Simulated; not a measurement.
Molecular dynamics of V₈F₃₁, charge +1

The input (input.yaml):

```yaml
accuracy: low
crystal:
  lattice:
    - [-4.98406, -6.237846, 0.0]
    - [4.98406, -6.237846, 0.0]
    - [-4.291133, 0.0, 9.578847]
  atoms:
    - { symbol: V, position: [0.5875555, 0.5852005, 0.749424], spin: 1.5 }
    - { symbol: V, position: [0.3352005, 0.3375555, 0.750576], spin: 1.5 }
    - { symbol: V, position: [0.6647995, 0.6624445, 0.249424], spin: 1.5 }
    - { symbol: V, position: [0.4124445, 0.4147995, 0.250576], spin: 1.5 }
    - { symbol: F, position: [0.081696, 0.251602, 0.129789] }
    - { symbol: F, position: [0.0774395, 0.8364305, 0.645095] }
    - { symbol: F, position: [0.8327795, 0.5975245, 0.642297] }
    - { symbol: F, position: [0.3004765, 0.5242965, 0.15252] }
    - { symbol: F, position: [0.7742965, 0.5504765, 0.34748] }
    - { symbol: F, position: [0.3475245, 0.5827795, 0.857703] }
    - { symbol: F, position: [0.0864305, 0.3274395, 0.854905] }
    - { symbol: F, position: [0.001602, 0.831696, 0.370211] }
    - { symbol: F, position: [0.998398, 0.168304, 0.629789] }
    - { symbol: F, position: [0.9135695, 0.6725605, 0.145095] }
    - { symbol: F, position: [0.6524755, 0.4172205, 0.142297] }
    - { symbol: F, position: [0.2257035, 0.4495235, 0.65252] }
    - { symbol: F, position: [0.6995235, 0.4757035, 0.84748] }
    - { symbol: F, position: [0.1672205, 0.4024755, 0.357703] }
    - { symbol: F, position: [0.9225605, 0.1635695, 0.354905] }
    - { symbol: F, position: [0.918304, 0.748398, 0.870211] }
    - { symbol: V, position: [0.0875555, 0.0852005, 0.749424], spin: 1.5 }
    - { symbol: V, position: [0.8352005, 0.8375555, 0.750576], spin: 1.5 }
    - { symbol: V, position: [0.1647995, 0.1624445, 0.249424], spin: 1.5 }
    - { symbol: V, position: [0.9124445, 0.9147995, 0.250576], spin: 1.5 }
    - { symbol: F, position: [0.581696, 0.751602, 0.129789] }
    - { symbol: F, position: [0.5774395, 0.3364305, 0.645095] }
    - { symbol: F, position: [0.3327795, 0.0975245, 0.642297] }
    - { symbol: F, position: [0.8004765, 0.0242965, 0.15252] }
    - { symbol: F, position: [0.2742965, 0.0504765, 0.34748] }
    - { symbol: F, position: [0.8475245, 0.0827795, 0.857703] }
    - { symbol: F, position: [0.5864305, 0.8274395, 0.854905] }
    - { symbol: F, position: [0.501602, 0.331696, 0.370211] }
    - { symbol: F, position: [0.498398, 0.668304, 0.629789] }
    - { symbol: F, position: [0.4135695, 0.1725605, 0.145095] }
    - { symbol: F, position: [0.1524755, 0.9172205, 0.142297] }
    - { symbol: F, position: [0.7257035, 0.9495235, 0.65252] }
    - { symbol: F, position: [0.1995235, 0.9757035, 0.84748] }
    - { symbol: F, position: [0.4225605, 0.6635695, 0.354905] }
    - { symbol: F, position: [0.418304, 0.248398, 0.870211] }
magnetization:
  spin_polarized: true
total_charge: 1
basis:
  ecutwfc: 420.0
kpoints:
  mp_grid: { grid: [1, 1, 1] }
hamiltonian:
  xc: pbe
  dispersion: d3bj
scf:
  occupations: { method: fermi_dirac, width: 0.05 }
  lower_state_search: "off"
md:
  timestep: 2
  n_steps: 210
  ensemble: nvt_langevin
  temperature: 1500.0
  initial_velocities: maxwell_boltzmann
  seed: 339237
  friction: 0.02
```

Command:

```bash
$ dft run input.yaml --threads 4 --pin off --max-ram 10240MiB --backend cpu --events-out ev --progress --plain --runs-dir out
```

It starts from an unrelaxed structure (largest force component 2.77 eV/Å).

Output, in part (step lines):

```
md step     0: t =     0.00 fs  T =  1461.5 K  F+E_penalty+E_count = -48382.94900903 eV  E_kin = 7.367820 eV  (51 SCF iters)
[... lines left out ...]
```

The steps, from the saved trajectory:

| time (fs) | T (K) | potential energy less start (eV) |
| --- | --- | --- |
| 0 | 1462 | 0.000 |
| 14 | 1306 | 1.479 |
| 28 | 1123 | 2.904 |
| 42 | 1347 | 2.517 |
| 56 | 1164 | 4.678 |
| 70 | 1384 | 4.288 |
| 84 | 1126 | 5.390 |
| 98 | 1464 | 5.380 |
| 112 | 1745 | 4.372 |
| 126 | 1388 | 5.260 |
| 140 | 1338 | 4.930 |
| 154 | 1299 | 4.459 |
| 168 | 1358 | 3.235 |
| 182 | 1680 | 2.443 |
| 196 | 1514 | 2.692 |
| 210 | 1539 | 3.120 |
| 224 | 1428 | 4.191 |
| 238 | 1533 | 4.411 |
| 252 | 1671 | 5.560 |
| 266 | 1449 | 6.018 |
| 280 | 1714 | 4.700 |
| 294 | 1174 | 4.919 |
| 308 | 1392 | 4.189 |
| 322 | 1518 | 4.812 |
| 336 | 1296 | 5.103 |
| 350 | 1177 | 4.499 |
| 364 | 1273 | 4.260 |
| 378 | 1328 | 4.343 |
| 392 | 1291 | 5.305 |
| 406 | 1500 | 4.206 |
| 420 | 1878 | 2.865 |

All steps were run. A run of 0.42 ps of so small a system gives no equilibrium averages. No Hubbard correction was used and the magnetic state wasn't searched. Limits of this set-up: coarse k mesh, a small cell, in which the defect meets its images, a typed lattice constant that wasn't relaxed here, low accuracy level, charged cell in a uniform background, uncorrected.

Mean squared displacements from the first frame to the last, about the centre of mass: V 0.23 Å², F 0.54 Å².

Last frame:

```xyz
39
Lattice="-4.9841 -6.2378 0.0000 4.9841 -6.2378 0.0000 -4.2911 0.0000 9.5788" Properties=species:S:1:pos:R:3
V -3.060 -7.687 7.815
V -3.560 -4.557 7.334
V -1.608 -8.310 2.793
V -1.120 -4.994 2.140
F -0.187 -2.080 1.416
F 0.756 -5.628 6.288
F -4.153 -9.117 7.074
F -0.309 -5.454 0.665
F -2.476 -8.515 4.143
F -2.459 -5.945 8.186
F -2.668 -2.992 8.371
F 4.235 -4.910 3.825
F -7.492 -7.767 6.109
F -2.269 -10.291 1.650
F -2.635 -7.311 1.623
F -2.276 -3.988 6.331
F -4.657 -7.234 8.524
F -0.213 -3.818 3.171
F -4.961 -7.526 3.796
F -3.083 -10.544 8.923
V -3.502 -1.613 7.440
V -3.161 -10.884 7.313
V -1.205 -1.988 2.830
V -0.944 -11.308 2.012
F -0.173 -9.030 1.870
F -4.128 -5.938 6.307
F -4.305 -3.186 6.427
F -4.605 -5.746 1.068
F -2.899 -2.109 3.610
F -7.499 -6.397 8.222
F -1.972 -7.998 9.100
F -2.498 -5.194 3.167
F -2.238 -7.995 6.266
F -2.051 -3.554 1.443
F 2.809 -6.734 1.921
F -1.972 -10.763 6.080
F 0.097 -7.419 8.308
F -0.715 -6.671 3.297
F -4.995 -4.288 8.267
```

Run time: 37 min on 4 threads of Intel(R) Xeon(R) Platinum 8259CL CPU @ 2.50GHz (Skylake/Cascade Lake), with other jobs on the host, peak memory 1.1 GiB.
